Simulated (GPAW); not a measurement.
Co3Ir:

```xyz
4
Lattice="3.5826 0.0000 0.0000 0.0000 3.5826 0.0000 0.0000 0.0000 3.5826" Properties=species:S:1:pos:R:3 pbc="T T T"
Ir    0.0000    0.0000    0.0000
Co    1.7913    1.7913    0.0000
Co    1.7913    0.0000    1.7913
Co    0.0000    1.7913    1.7913
```

The cell comes from a database or a generator and needn't be the stable form of this composition.

* Program: GPAW 26.7.0
* Task: relaxation of cell and atoms
* Functional: PBEsol
* Potentials or basis: PAW data sets generated in the run's folder for this functional
* Cutoff: 600 eV
* Basis: pw
* k mesh: 6 × 6 × 6
* Occupations: fermi-dirac, width 0.05 eV
* Spin: collinear spin, ferromagnetic start
* Starting moments: [0.6, 2.0, 2.0, 2.0] μB

At the start: pressure -6.1 GPa; volume 11.50 Å³/atom.

Question: How do energy, volume and symmetry change on relaxing?

Answer: Over 4 steps the energy falls by 4.6 meV/atom and the volume is 11.21 Å³/atom (-2.5 %); space group Pm-3m (No. 221, to 0.05 Å); moment 3.55 μB per cell.

Step by step:
```
step  energy change (eV)  largest force (eV/Å)  pressure (GPa)  volume (Å³)
   1              0.0000                0.0000           -6.12        45.98
   2             -0.0072                0.0000           -5.09        45.77
   3             -0.0176                0.0000            0.59        44.74
   4             -0.0185                0.0000           -0.04        44.84
```

Final structure:
```yaml
crystal:
  lattice:
    - [3.55278, 0.00000, 0.00000]
    - [0.00000, 3.55278, 0.00000]
    - [0.00000, 0.00000, 3.55278]
  atoms:
    - { symbol: Ir, position: [0.00000, 0.00000, 0.00000] }
    - { symbol: Co, position: [0.50000, 0.50000, 0.00000] }
    - { symbol: Co, position: [0.50000, 0.00000, 0.50000] }
    - { symbol: Co, position: [0.00000, 0.50000, 0.50000] }
```

Caveat: each step starts from the last one's moments, so a moment once lost doesn't come back; the real-space grid changes only in steps as the cell moves.

Timing: the PBEsol cell relaxation behind this (4 atoms in its input) needed 2.1 min of wall time on one thread of AMD EPYC 9R45 (Zen 5). The host was shared with other jobs, which can slow a run.
